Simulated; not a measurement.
**Lu²⁺ in [Xe] 4f14 6s1: an all-electron calculation**

Wanted: eigenvalues, radial structure and energy terms of the lutetium ion Lu2+.

Program: a radial shooting solver on a logarithmic mesh, Libxc functionals. Level of theory: scalar-relativistic Kohn-Sham, BLYP, spin-polarised, spherical densities, finite nucleus; open shells are filled with parallel spins first. These are calculated values, not measurements, unless marked.

## 1. The system

| Item | Value |
| --- | --- |
| element | lutetium (Z = 71) |
| charge | +2 |
| electrons | 69 |
| configuration | [Xe] 4f14 6s1 |
| nuclear rms radius | 5.37 fm |

Outer shells as boxes (Hund's rule):

Lu²⁺
```
[Xe] core
4f [↑↓][↑↓][↑↓][↑↓][↑↓][↑↓][↑↓]
6s [↑ ]
```

## 2. The run

Input:

```text
Z 71
configuration [Xe] 4f14 6s1 5d0 6p0 7s0 5f0
relativity scalar-relativistic
functional b88,lyp
spin polarised
nucleus finite rms 5.37 fm
c 137.035999084
```

Run with:

```sh
$ python run_ks.py task.json out
```

This one command runs every case of the session in turn.

Q: Predict the outcome of this run.

As calculated:

| quantity | value |
| --- | --- |
| total energy | -14561.6645 hartree |
| exchange-correlation share of it | 2.06 % |
| −T/E | 1.0924 |
| highest occupied level | 6s up, -18.025 eV |
| most extended occupied level | 6s up, <r> = 3.04 bohr |
| radius at density 0.001 e/bohr³ | 4.04 bohr |
| maxima of the radial density | 4 |
| ionisation energy, NIST | 20.959 (exp.) eV |

6 principal shells are occupied and 4 maxima appear in the radial density; where shells overlap, one shows as a shoulder or not at all. Relativity lifts −T/E to 1.092. Minus the highest eigenvalue, 18.025 eV, is 86 % of the tabulated ionisation energy (20.959 eV); the potential of a semilocal functional falls off too fast, so its top eigenvalue is too shallow. 

**Sources of the measured values.**

From NIST: ionisation energy of Lu²⁺ 20.9594 eV.

Time and hardware: the run behind this took 0.31 s of wall time on one thread (processor not recorded).
